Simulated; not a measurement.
# TiTePd3: one candidate of a structure search, part 2 of 3

The task: take a trial cell of TiTePd3 to zero force and stress.

DFT PBE, scalar-relativistic, plane waves, PAW. The steps go on from the part before.

**3. A loose first relaxation**

Contents of input.yaml:

```yaml
crystal:
  lattice:
    - [4.31281469, 0.0, 0.0]
    - [0.0, 4.31281469, 0.0]
    - [0.0, 0.0, 4.31281469]
  atoms:
    - { symbol: Ti, position: [0.0, 0.0, 0.0] }
    - { symbol: Te, position: [0.5, 0.5, 0.5] }
    - { symbol: Pd, position: [0.5, 0.0, 0.0] }
    - { symbol: Pd, position: [0.0, 0.5, 0.0] }
    - { symbol: Pd, position: [0.0, 0.0, 0.5] }
basis:
  ecutwfc: 420
kpoints:
  mp_grid: { grid: [4, 4, 4] }
hamiltonian:
  xc: pbe
scf:
  occupations: { method: gaussian, width: 0.1 }
  lower_state_search: "off"
output:
  forces: true
  stress: true
  eigenvalues: true
relax:
  adjacent_minimum: "off"
  f_tol: 0.04
  max_steps: 70
  cell: { stress_tol: 0.4 }
```

The run is started by

```bash
$ dft run input.yaml --threads 1 --pin off --max-ram 2560MiB --backend cpu --events-out ev --progress --plain --runs-dir out
```

Log:

```text
Warning: RAYON_NUM_THREADS=1 ignored (pool sized by the plan → 1); use --threads N
Engine: dft, aarch64-unknown-linux-gnu
Pseudopotentials: kind: paw
Pseudopotential: Ti, paw, valence charge 12, recommended cutoff 420 eV (normal), Ti.paw
Pseudopotential: Te, paw, valence charge 16, recommended cutoff 420 eV (normal), Te.paw
Pseudopotential: Pd, paw, valence charge 18, recommended cutoff 420 eV (normal), Pd.paw
Functional definition: PBE
  parameter kappa = 0.804
  parameter beta = 0.06672455060314922
  exchange = pbe_x(kappa = kappa, mu = beta*pi^2/3)
  correlation = pbe_c(beta = beta)
Crystal: 5 atoms, lattice volume = 80.220 Å³
Basis set: ecut = 420 eV, 1551 PW (Γ), exchange–correlation on 60×60×60 points (8 copies of the dense FFT grid, shifted against one another)
Bands: 50, of which v1, the nominal top of the filled ones, is band 41 counted from 1 (40 counted from 0)
Symmetry: 48 space group operations
Space group: Pm-3m (ITA 221), of the structure as read, at distance tolerance 4.3e-5 Å
k-points: 10 of 64
Non-local potential: Ti, projectors of the file, l = 0: 3, l = 1: 2, l = 2: 3, l = 3: 1
Non-local potential: Te, projectors of the file, l = 0: 2, l = 1: 2, l = 2: 2, l = 3: 2
Non-local potential: Pd, projectors of the file, l = 0: 2, l = 1: 2, l = 2: 2, l = 3: 1
PAW form: soft (Blöchl's): semilocal exchange-correlation on the pseudo side does not see the compensation charge
PAW one-centre angular grid: Ti, 590 points (default); XC on 64 Gauss nodes
PAW one-centre angular grid: Te, 590 points (default); XC on 64 Gauss nodes
PAW one-centre angular grid: Pd, 590 points (default); XC on 64 Gauss nodes
Initial density: superposition of atomic densities (neutral atoms: chi_scale 0, normalization atom), corrected by the library's trained network
Initial wavefunctions: pseudopotential atomic-orbital guess
Functional: x = pbe(κ = 0.804, μ = 0.2195149727645171), c = pbe(β = 0.06672455060314922)
SCF iter   1: F=—  HF=-30393.474772 eV  |F-HF|=—  |Δ(HF+E_count)|=         —  Δρ=5.42e-3  dr2=4.54e-2  ethr=1.77e-3  ⟨swp⟩=6.7  Hψ=1873  notcnv=0
preconditioner: auto → Kerker (q_TF=auto, 2.738 Å⁻¹)  [metal: Δε(μ)=0.062 eV  Ē_g=7.285 eV  σ=0.100 eV  W_gap=0.34  n_scr=26 (ndim 8)  ℏωp=26.2 eV  f_vac=0.000  D(μ)=5.21/eV (n_scr^D=56)]
SCF iter   2: F=—  HF=-30393.471048 eV  |F-HF|=—  |Δ(HF+E_count)|=   3.72e-3  Δρ=3.40e-3  dr2=2.18e-2  ethr=5.54e-5  ⟨swp⟩=1.0  Hψ=580  notcnv=0
SCF iter   3: F=—  HF=-30393.467107 eV  |F-HF|=—  |Δ(HF+E_count)|=   3.94e-3  Δρ=7.25e-4  dr2=4.25e-4  ethr=2.66e-5  ⟨swp⟩=2.0  Hψ=562  notcnv=0
SCF iter   4: F=—  HF=-30393.467078 eV  |F-HF|=—  |Δ(HF+E_count)|=   2.95e-5  Δρ=2.33e-4  dr2=3.77e-5  ethr=5.19e-7  ⟨swp⟩=2.0  Hψ=657  notcnv=0
SCF iter   5: F=—  HF=-30393.466817 eV  |F-HF|=—  |Δ(HF+E_count)|=   2.61e-4  Δρ=5.80e-5  dr2=3.69e-6  ethr=4.60e-8  ⟨swp⟩=2.0  Hψ=733  notcnv=0
SCF iter   6: F=—  HF=-30393.466817 eV  |F-HF|=—  |Δ(HF+E_count)|=   1.64e-7  Δρ=1.68e-5  dr2=2.32e-7  ethr=4.50e-9  ⟨swp⟩=2.0  Hψ=657  notcnv=0
SCF iter   7: F=-30393.466817 eV  HF=-30393.466817 eV  |F-HF|=2.11e-9  |Δ(HF+E_count)|=   3.46e-8  Δρ=4.90e-6  dr2=1.81e-8  ethr=1.22e-10  ⟨swp⟩=7.8  Hψ=1875  notcnv=0
SCF 1 converged in 7 iterations: F = -30393.466817 eV  dr2 = 1.81e-8
relax step   1: F+E_penalty+E_count = -30393.46681662 eV  Δ(F+E_penalty+E_count) = +0.000e0 eV  max|allowed force component| = 3.119e-29 eV/Å  Δτ_max = 0.0000 Å  P = +45.312 GPa  Ω = 80.220 Å³  (7 SCF iters, dr2 threshold 1.00e-7 eV, accepted)
Crystal: 5 atoms, lattice volume = 92.533 Å³
Basis set: ecut = 420 eV, 1839 PW (Γ), exchange–correlation on 60×60×60 points (8 copies of the dense FFT grid, shifted against one another)
Initial density: handed on by an earlier stage of this run
Initial wavefunctions: those handed on with the density
SCF iter   1: F=—  HF=-30396.249753 eV  |F-HF|=—  |Δ(HF+E_count)|=         —  Δρ=5.03e-2  dr2=4.52e0  ethr=3.10e-3  ⟨swp⟩=7.5  Hψ=1985  notcnv=0
preconditioner: auto → Resta (q_TF=auto, 2.674 Å⁻¹)  ε∞=14.1  [insulator: Δε(μ)=0.123 eV  Ē_g=6.741 eV  σ=0.100 eV  W_gap=0.53  n_scr=26 (ndim 8)  ℏωp=24.4 eV  f_vac=0.000  D(μ)=2.79/eV (n_scr^D=18)  ε∞_Penn≈14.1]
SCF iter   2: F=—  HF=-30395.770671 eV  |F-HF|=—  |Δ(HF+E_count)|=   4.79e-1  Δρ=2.54e-2  dr2=1.25e0  ethr=3.10e-3  ⟨swp⟩=2.5  Hψ=656  notcnv=0  defer=15
preconditioner: auto → Kerker (q_TF=auto, 2.674 Å⁻¹)  [metal: Δε(μ)=0.090 eV  Ē_g=6.483 eV  σ=0.100 eV  W_gap=0.47  n_scr=26 (ndim 8)  ℏωp=24.4 eV  f_vac=0.000  D(μ)=5.11/eV (n_scr^D=56)]
SCF iter   3: F=—  HF=-30395.726504 eV  |F-HF|=—  |Δ(HF+E_count)|=   4.42e-2  Δρ=1.85e-2  dr2=5.33e-1  ethr=1.52e-3  ⟨swp⟩=2.2  Hψ=674  notcnv=0  defer=15
SCF iter   4: F=—  HF=-30395.677917 eV  |F-HF|=—  |Δ(HF+E_count)|=   4.86e-2  Δρ=7.02e-3  dr2=8.55e-2  ethr=6.50e-4  ⟨swp⟩=2.2  Hψ=640  notcnv=0  defer=14
SCF iter   5: F=—  HF=-30395.670618 eV  |F-HF|=—  |Δ(HF+E_count)|=   7.30e-3  Δρ=1.04e-3  dr2=1.35e-3  ethr=1.04e-4  ⟨swp⟩=1.2  Hψ=483  notcnv=0  defer=14
SCF iter   6: F=—  HF=-30395.670444 eV  |F-HF|=—  |Δ(HF+E_count)|=   1.74e-4  Δρ=2.47e-4  dr2=1.03e-4  ethr=1.65e-6  ⟨swp⟩=2.0  Hψ=624  notcnv=0  defer=14
SCF iter   7: F=—  HF=-30395.670167 eV  |F-HF|=—  |Δ(HF+E_count)|=   2.77e-4  Δρ=6.65e-5  dr2=5.58e-6  ethr=1.26e-7  ⟨swp⟩=2.0  Hψ=551  notcnv=0  defer=14
SCF iter   8: F=—  HF=-30395.670167 eV  |F-HF|=—  |Δ(HF+E_count)|=   1.80e-7  Δρ=3.20e-5  dr2=1.51e-6  ethr=6.80e-9  ⟨swp⟩=1.2  Hψ=482  notcnv=0  defer=14
SCF iter   9: F=-30395.670167 eV  HF=-30395.670167 eV  |F-HF|=1.23e-8  |Δ(HF+E_count)|=   1.12e-7  Δρ=4.89e-6  dr2=3.41e-8  ethr=6.10e-10  ⟨swp⟩=8.9  Hψ=1919  notcnv=0
SCF 2 converged in 9 iterations: F = -30395.670167 eV  dr2 = 3.41e-8
relax step   2: F+E_penalty+E_count = -30395.67016719 eV  Δ(F+E_penalty+E_count) = -2.203e0 eV  max|allowed force component| = 7.652e-30 eV/Å  Δτ_max = 0.0000 Å  P = +15.637 GPa  Ω = 92.533 Å³  energy of the carried Pulay correction = -6.527e-3 eV  (9 SCF iters, dr2 threshold 5.00e-7 eV, accepted)
Crystal: 5 atoms, lattice volume = 100.654 Å³
Basis set: ecut = 420 eV, 1935 PW (Γ), exchange–correlation on 60×60×60 points (8 copies of the dense FFT grid, shifted against one another)
iter 1 solved again at ethr=2.91e-3 eV; its pass at ethr=3.10e-3 eV (dr2=2.38e0 eV) is discarded
SCF iter   1: F=—  HF=-30396.377135 eV  |F-HF|=—  |Δ(HF+E_count)|=         —  Δρ=3.45e-2  dr2=2.39e0  ethr=2.91e-3  ⟨swp⟩=1.0  Hψ=2178  notcnv=0
preconditioner: auto → Resta (q_TF=auto, 2.637 Å⁻¹)  ε∞=15.9  [insulator: Δε(μ)=0.131 eV  Ē_g=6.063 eV  σ=0.100 eV  W_gap=0.55  n_scr=26 (ndim 8)  ℏωp=23.4 eV  f_vac=0.000  D(μ)=2.86/eV (n_scr^D=18)  ε∞_Penn≈15.9]
SCF iter   2: F=—  HF=-30396.179737 eV  |F-HF|=—  |Δ(HF+E_count)|=   1.97e-1  Δρ=1.23e-2  dr2=3.28e-1  ethr=2.91e-3  ⟨swp⟩=2.1  Hψ=580  notcnv=0
preconditioner: auto → Kerker (q_TF=auto, 2.637 Å⁻¹)  [metal: Δε(μ)=0.061 eV  Ē_g=5.914 eV  σ=0.100 eV  W_gap=0.31  n_scr=26 (ndim 8)  ℏωp=23.4 eV  f_vac=0.000  D(μ)=6.34/eV (n_scr^D=80)]
SCF iter   3: F=—  HF=-30396.160263 eV  |F-HF|=—  |Δ(HF+E_count)|=   1.95e-2  Δρ=5.53e-3  dr2=4.29e-2  ethr=4.00e-4  ⟨swp⟩=2.0  Hψ=573  notcnv=0
SCF iter   4: F=—  HF=-30396.158365 eV  |F-HF|=—  |Δ(HF+E_count)|=   1.90e-3  Δρ=2.70e-3  dr2=1.42e-2  ethr=5.24e-5  ⟨swp⟩=2.0  Hψ=588  notcnv=0  defer=1
SCF iter   5: F=—  HF=-30396.157791 eV  |F-HF|=—  |Δ(HF+E_count)|=   5.74e-4  Δρ=1.71e-3  dr2=6.21e-3  ethr=1.73e-5  ⟨swp⟩=1.0  Hψ=500  notcnv=0  defer=1
SCF iter   6: F=—  HF=-30396.157417 eV  |F-HF|=—  |Δ(HF+E_count)|=   3.75e-4  Δρ=5.54e-4  dr2=6.57e-4  ethr=7.57e-6  ⟨swp⟩=1.0  Hψ=490  notcnv=0  defer=1
SCF iter   7: F=—  HF=-30396.157372 eV  |F-HF|=—  |Δ(HF+E_count)|=   4.49e-5  Δρ=5.60e-5  dr2=7.04e-6  ethr=8.01e-7  ⟨swp⟩=1.0  Hψ=490  notcnv=0  defer=1
SCF iter   8: F=—  HF=-30396.157092 eV  |F-HF|=—  |Δ(HF+E_count)|=   2.80e-4  Δρ=1.95e-5  dr2=6.36e-7  ethr=8.59e-9  ⟨swp⟩=2.0  Hψ=684  notcnv=0  defer=1
SCF iter   9: F=-30396.157092 eV  HF=-30396.157092 eV  |F-HF|=2.50e-9  |Δ(HF+E_count)|=   2.15e-8  Δρ=1.70e-6  dr2=3.84e-9  ethr=6.10e-10  ⟨swp⟩=7.3  Hψ=1824  notcnv=0
SCF 3 converged in 9 iterations: F = -30396.157092 eV  dr2 = 3.84e-9
relax step   3: F+E_penalty+E_count = -30396.15709170 eV  Δ(F+E_penalty+E_count) = -4.869e-1 eV  max|allowed force component| = 1.294e-29 eV/Å  Δτ_max = 0.0000 Å  P = +4.473 GPa  Ω = 100.654 Å³  energy of the carried Pulay correction = -1.035e-2 eV  (9 SCF iters, dr2 threshold 5.00e-7 eV, accepted)
[... 11 lines left out ...]
relax step   4: F+E_penalty+E_count = -30396.21305042 eV  Δ(F+E_penalty+E_count) = -5.596e-2 eV  max|allowed force component| = 1.479e-28 eV/Å  Δτ_max = 0.0000 Å  P = +0.659 GPa  Ω = 104.319 Å³  energy of the carried Pulay correction = -1.197e-2 eV  (6 SCF iters, dr2 threshold 5.00e-7 eV, accepted)
[... 12 lines left out ...]
relax step   5: F+E_penalty+E_count = -30396.21418292 eV  Δ(F+E_penalty+E_count) = -1.133e-3 eV  max|allowed force component| = 1.026e-29 eV/Å  Δτ_max = 0.0000 Å  P = +0.031 GPa  Ω = 104.980 Å³  energy of the carried Pulay correction = -1.225e-2 eV  (6 SCF iters, dr2 threshold 5.00e-7 eV, accepted)
[... 11 lines left out ...]
relax step   6: F+E_penalty+E_count = -30396.25064374 eV  Δ(F+E_penalty+E_count) = -3.646e-2 eV  max|allowed force component| = 6.298e-30 eV/Å  Δτ_max = 0.0000 Å  P = +0.852 GPa  Ω = 104.980 Å³  stress off target by 8.52e-1 GPa  SCF on the basis re-selected at this cell (its energy is not comparable with the rows above)  (6 SCF iters)
[... 12 lines left out ...]
relax step   7: F+E_penalty+E_count = -30396.25313905 eV  Δ(F+E_penalty+E_count) = -2.495e-3 eV  max|allowed force component| = 1.914e-29 eV/Å  Δτ_max = 0.0000 Å  P = +0.133 GPa  Ω = 105.884 Å³  energy of the carried Pulay correction = -2.662e-4 eV  (6 SCF iters, dr2 threshold 5.00e-7 eV, accepted)
iter 1 solved again at ethr=3.18e-8 eV; its pass at ethr=3.10e-3 eV (dr2=2.61e-5 eV) is discarded
SCF iter   1: F=—  HF=-30396.253353 eV  |F-HF|=—  |Δ(HF+E_count)|=         —  Δρ=3.38e-5  dr2=2.43e-7  ethr=3.18e-8  ⟨swp⟩=3.8  Hψ=3295  notcnv=0
preconditioner: auto → Kerker (q_TF=auto, 2.614 Å⁻¹)  [metal: Δε(μ)=0.041 eV  Ē_g=5.549 eV  σ=0.100 eV  W_gap=0.22  n_scr=26 (ndim 8)  ℏωp=22.8 eV  f_vac=0.000  D(μ)=5.73/eV (n_scr^D=56)]
SCF iter   2: F=—  HF=-30396.253314 eV  |F-HF|=—  |Δ(HF+E_count)|=   3.89e-5  Δρ=1.64e-5  dr2=2.79e-8  ethr=2.97e-10  ⟨swp⟩=2.1  Hψ=885  notcnv=0
SCF iter   3: F=—  HF=-30396.253315 eV  |F-HF|=—  |Δ(HF+E_count)|=   1.56e-6  Δρ=4.17e-6  dr2=6.68e-9  ethr=3.40e-11  ⟨swp⟩=2.3  Hψ=816  notcnv=0
iter 4 did not close the SCF: its close was put off for the readings that it lacked (scf_convergence_deferred on its scf_iter line)
SCF iter   4: F=-30396.253315 eV  HF=-30396.253315 eV  |F-HF|=4.87e-10  |Δ(HF+E_count)|=   8.22e-8  Δρ=8.64e-7  dr2=6.50e-10  ethr=8.15e-12  ⟨swp⟩=2.1  Hψ=657  notcnv=0
iter 5 did not close the SCF: its close was put off for the readings that it lacked (scf_convergence_deferred on its scf_iter line)
SCF iter   5: F=-30396.253315 eV  HF=-30396.253315 eV  |F-HF|=1.46e-11  |Δ(HF+E_count)|=  5.64e-10  Δρ=3.78e-7  dr2=1.67e-10  ethr=1.00e-12  ⟨swp⟩=2.3  Hψ=874  notcnv=0
SCF iter   6: F=-30396.253315 eV  HF=-30396.253315 eV  |F-HF|=7.28e-12  |Δ(HF+E_count)|=  9.09e-11  Δρ=8.72e-8  dr2=1.05e-11  ethr=1.00e-12  ⟨swp⟩=2.7  Hψ=1482  notcnv=0
SCF 8 converged in 6 iterations: F = -30396.253315 eV  dr2 = 1.05e-11
relax step   8: F+E_penalty+E_count = -30396.25331528 eV  Δ(F+E_penalty+E_count) = -1.762e-4 eV  max|allowed force component| = 7.184e-29 eV/Å  Δτ_max = 0.0000 Å  P = +0.127 GPa  Ω = 105.884 Å³  stress off target by 1.27e-1 GPa  SCF on the basis re-selected at this cell (its energy is not comparable with the rows above)  (6 SCF iters)
basis re-selected at this cell: Δ(F+E_penalty+E_count) = -1.762e-4 eV, ΔP = -0.006 GPa vs the last step (what re-selecting the basis moved, of the pressure what is left beyond the Pulay correction that the steps carried, after the strain that the cell walked since its last selection, with what the two solves' SCF thresholds leave and, on support functions, any second-order correction that the steps lacked; it is no measure of the basis error at this ecutwfc). This SCF's stress stands 1.27e-1 GPa from its target on what of the cell is left free (relax.cell.stress_tol is 4.00e-1 GPa) and its largest allowed force component is 7.18e-29 eV/Å (relax.f_tol is 4.00e-2 eV/Å): within both
SCF converged after 6 iterations
Free energy (F): -30396.253315 eV
Harris-Foulkes:  -30396.253315 eV  (|F-HF|=7.28e-12)
Internal energy: -30396.224662 eV  (E = F + TS)
E sigma→0 (E₀):  -30396.238989 eV
Entropy (-TS):   -0.028653 eV (-5.731 meV/atom)
Fermi energy:    13.239131 eV
--- Per-component energies (eV) ---
  E_band       = -1165.138089
  E_kinetic    = 1998.564305
  E_local      = -9327.056018  (includes V_loc(G=0)·N_el)
  E_nonlocal   = 352.545142
  E_hartree    = 4106.768660
  E_xc         = -724.919294
  E_vxc        = -856.821468  (∫ρ·V_xc dr)
  E_paw        = -16964.651718  (= ΣΔE_a)
  E_vpaw       = -1545.907881  (= ΣTr[D̂ρ^β])
  E_aug_tail   = 0.000495  (compensation charges beyond the density's cutoff)
  E_ewald      = -9837.476234
  E_smearing   = -0.028653  (= −TS)
  E_closure    = 0.000000  (closes the sum)
  Σ components = -30396.253315   (vs F -30396.253315, Δ=0.00e0)
--- Forces (eV/Å), atoms counted from 1 ---
  atom   1  Ti     0.00000000     0.00000000     0.00000000
  atom   2  Te    -0.00000000    -0.00000000    -0.00000000
  atom   3  Pd    -0.00000000     0.00000000    -0.00000000
  atom   4  Pd     0.00000000     0.00000000     0.00000000
  atom   5  Pd     0.00000000    -0.00000000    -0.00000000
  max |Σ_I F_I| component: 1.25e-28 eV/Å
--- Stress (GPa, compression-positive) ---
        0.127060       0.000000      -0.000000
        0.000000       0.127060       0.000000
       -0.000000       0.000000       0.127060
  P = ⅓ Tr σ = 0.1271 GPa (1.271 kbar)
--- Band table (eV; the first three rows and the last of 10) ---
  k-point 0: bands = ["-71.4994", "-71.4956", "-71.4956", "-44.4841", "-37.7498", "-37.7498", "-37.7498", "-37.0233", "-37.0233", "-37.0233", "-37.0196", "-37.0196", "-37.0196", "-24.0065", "-24.0065", "-24.0042", "-24.0042", "-24.0042", "-20.7735", "-20.7735", "-20.7735", "1.8914", "7.7856", "8.2248", "8.2248", "8.2248", "8.3553", "8.3553", "9.8556", "9.8556", "10.7488", "10.7488", "10.7488", "10.9758", "10.9758", "10.9758", "10.9821", "11.0304", "11.0304", "11.0304", "11.5176", "14.0990", "14.0990", "15.2910", "15.2910", "15.2910", "17.0632", "17.0632", "17.0632", "18.8111"]
  k-point 1: bands = ["-71.4989", "-71.4960", "-71.4956", "-44.4892", "-37.7497", "-37.7497", "-37.7358", "-37.0236", "-37.0228", "-37.0228", "-37.0202", "-37.0202", "-37.0197", "-24.0065", "-24.0063", "-24.0042", "-24.0042", "-24.0042", "-20.8069", "-20.7743", "-20.7743", "2.0232", "7.7942", "8.2632", "8.3673", "8.4538", "8.4538", "8.8277", "9.1091", "10.0831", "10.0906", "10.0906", "10.3272", "10.6771", "10.6771", "10.6907", "11.0307", "11.3536", "12.0959", "12.0959", "12.1896", "14.1037", "14.4132", "14.8566", "14.8566", "15.2788", "15.5720", "16.8285", "16.8285", "18.1878"]
  k-point 2: bands = ["-71.4981", "-71.4968", "-71.4956", "-44.4943", "-37.7496", "-37.7496", "-37.7219", "-37.0239", "-37.0216", "-37.0216", "-37.0215", "-37.0215", "-37.0198", "-24.0065", "-24.0062", "-24.0042", "-24.0042", "-24.0042", "-20.8401", "-20.7751", "-20.7751", "2.1691", "7.5386", "8.3034", "8.3787", "8.5690", "8.7562", "8.7562", "9.8475", "9.8475", "9.8838", "10.2973", "10.2973", "10.4364", "10.4403", "10.6307", "11.0310", "11.0653", "12.2734", "12.9040", "12.9040", "13.4651", "14.1120", "14.5564", "14.5564", "15.2669", "15.4903", "16.0930", "16.0930", "17.6019"]
  k-point 9: bands = ["-71.4968", "-71.4968", "-71.4968", "-44.5148", "-37.7261", "-37.7261", "-37.7133", "-37.0340", "-37.0340", "-37.0340", "-37.0093", "-37.0093", "-37.0093", "-24.0060", "-24.0060", "-24.0043", "-24.0043", "-24.0043", "-20.8434", "-20.8434", "-20.8434", "2.3741", "8.9055", "8.9055", "8.9055", "9.7432", "9.7432", "9.7432", "9.9895", "9.9895", "9.9895", "10.0187", "10.0187", "10.0187", "10.6731", "11.0125", "11.0125", "11.2506", "11.2506", "11.2506", "12.5388", "13.0820", "13.0820", "13.4884", "13.4884", "13.4884", "14.0803", "14.0803", "14.0803", "20.7490"]
--- Relaxed structure (6 steps of the walk, 6 accepted, 2 SCFs on fresh bases) ---
  F+E_penalty+E_count = -30396.25331528 eV   max|allowed force component| = 7.184e-29 eV/Å   (the final SCF, on the basis selected at the relaxed cell)
  cell:  # Å, volume = 105.8842 Å³
    - [4.730899048141805, -1.2177494544198459e-33, -5.135813185032629e-34]
    - [-2.262967684655002e-33, 4.730899048141805, -6.419766481290786e-34]
    - [-1.5407439555097887e-33, -6.419766481290786e-34, 4.730899048141805]
  atoms:
    - { symbol: Ti, position: [3.814365510683125e-36, 5.814581557067489e-38, 9.303330512369926e-38] }
    - { symbol: Te, position: [0.49999999999999994, 0.49999999999999994, 0.49999999999999994] }
    - { symbol: Pd, position: [0.49999999999999994, 1.7443744711470815e-37, 1.0233663565603823e-36] }
    - { symbol: Pd, position: [-5.4889650034681234e-36, 0.49999999999999994, 5.581998308750287e-37] }
    - { symbol: Pd, position: [9.303330531038776e-38, 6.3960397290917475e-37, 0.49999999999999994] }
```

It took 23 s on 1 thread of Arm Neoverse V1, shared host; peak memory 0.4 GiB.

The steps of the relaxation:

```csv
step,E - E(step 1) (eV/cell),largest force component (eV/Å),pressure (GPa),volume (Å³)
1,0.0000,0.0000,45.31,80.22
2,-2.2033,0.0000,15.64,92.53
3,-2.6903,0.0000,4.47,100.65
4,-2.7462,0.0000,0.66,104.32
5,-2.7474,0.0000,0.03,104.98
6,-2.7838,0.0000,0.85,104.98
7,-2.7863,0.0000,0.13,105.88
8,-2.7865,0.0000,0.13,105.88
```

Step 1 is the start. Steps 6, 8 each repeat the geometry before them on a plane-wave basis chosen anew, so the energy can jump there without any move.

|  | before | after | change |
| --- | --- | --- | --- |
| a (Å) | 4.313 | 4.731 | +9.7 % |
| b (Å) | 4.313 | 4.731 | +9.7 % |
| c (Å) | 4.313 | 4.731 | +9.7 % |
| volume (Å³/atom) | 16.04 | 21.18 | +32.0 % |
| shortest distance (Å) | 2.156 | 2.365 | +9.7 % |
| space group (0.01 Å) | Pm-3m | Pm-3m | same |

The run keeps the 48 symmetry operations of the start, so it could not have lowered the symmetry.

**4. Spin check on a coarse mesh**

Contents of input.yaml:

```yaml
crystal:
  lattice:
    - [4.7308990481, 0.0, 0.0]
    - [0.0, 4.7308990481, 0.0]
    - [0.0, 0.0, 4.7308990481]
  atoms:
    - { symbol: Ti, position: [0.0, 0.0, 0.0], spin: 1.0 }
    - { symbol: Te, position: [0.5, 0.5, 0.5] }
    - { symbol: Pd, position: [0.5, 0.0, 0.0], spin: 1.0 }
    - { symbol: Pd, position: [0.0, 0.5, 0.0], spin: 1.0 }
    - { symbol: Pd, position: [0.0, 0.0, 0.5], spin: 1.0 }
basis:
  ecutwfc: 420
kpoints:
  mp_grid: { grid: [4, 4, 4] }
hamiltonian:
  xc: pbe
scf:
  occupations: { method: gaussian, width: 0.1 }
  lower_state_search: "off"
output:
  forces: true
  stress: true
  eigenvalues: true
  populations: true
magnetization:
  spin_polarized: true
```

The run is started by

```bash
$ dft run input.yaml --threads 1 --pin off --max-ram 2560MiB --backend cpu --events-out ev --progress --plain --runs-dir out
```

Log (excerpt; [...] marks lines left out):

```text
[...]
SCF converged after 19 iterations
Magnetization: -0.0001 μB (41.0000 up, 41.0000 down)
Absolute magnetization: 0.0001 μB (∫|ρ↑−ρ↓|, with the PAW one-centre terms)
Spin contamination: 0.0000 ħ² per cell (⟨S²⟩ above its minimum at these occupations)
[...]
        0.000000       0.126971       0.000000
        0.000000       0.000000       0.126971
  P = ⅓ Tr σ = 0.1270 GPa (1.270 kbar)
--- Band table (eV; the first three rows and the last of 20) ---
[...]
--- Löwdin populations: 5 sites ---
  site symbol       q [e]    m [muB]
     0     Ti     12.4842    -0.0001
     1     Te     16.5983    -0.0000
     2     Pd     17.2792     0.0000
     3     Pd     17.2792     0.0000
     4     Pd     17.2792     0.0000
  spilling = 0.013170 (of n_electrons = 82.000000)
```

Run time: 14 s. Hardware: 1 thread of Arm Neoverse V1, shared host; peak memory 0.42 GiB.

Per atom:

```
atom  Löwdin electrons
 Ti1             12.48
 Te2             16.60
 Pd3             17.28
 Pd4             17.28
 Pd5             17.28
```

The Löwdin counts miss 1.08 of the 82 electrons, which the atomic orbitals do not span, so they are no charges.

The same cell is solved with trial moments on Pd and Ti. The largest site moment that stays is 0.00 μB and the cell's total 0.00 μB. The workflow keeps spin only above 0.25 μB on a site, so the next run goes without spin.

(Part 2 of 3 ends here.)
